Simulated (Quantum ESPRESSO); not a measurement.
## TcRh in Quantum ESPRESSO: tuning mixing beta

Crystal: TcRh.

```
CELL_PARAMETERS angstrom
2.72206 0.00000 0.00000
-1.36103 2.35737 0.00000
0.00000 0.00000 4.33113
ATOMIC_POSITIONS crystal
Rh 0.00000 0.00000 0.50000
Tc 0.66667 0.33333 0.00000
```

The cell comes from a database or a generator and needn't be the stable form of this composition.

| Quantity | Value |
| --- | --- |
| Program | Quantum ESPRESSO 7.5 |
| Task | single point |
| Functional | PBEsol |
| Potentials or basis | PseudoDojo 0.4 SR PBEsol stringent |
| Cutoff | 1197 eV |
| Density cutoff | 4789 eV |
| k mesh | 11 × 11 × 6 |
| Occupations | fermi-dirac, width 0.05 eV |
| Spin | no spin polarisation |

These are the settings of the first run; the series varies mixing beta, with any setting tied to it.

Hardware: 8 MPI ranks on Arm Neoverse N1.

```
mixing beta  energy less the last converged row (meV/atom)  SCF cycles  wall time (s)
       0.05                                           0.00          16             15
        0.1                                           0.00          14             13
        0.2                                           0.00          14             13
        0.3                                           0.00          14             13
        0.5                                           0.00          12             11
        0.7                                           0.00          12             13
        0.9                                           0.00          11             11
```

Fastest here: 0.9 (11 s), level within noise with 0.1, 0.2, 0.3, 0.5, 0.7; slowest of those that converged: 0.05 (15 s). These are single runs, one after another on one machine, so differences under about a fifth mean little.
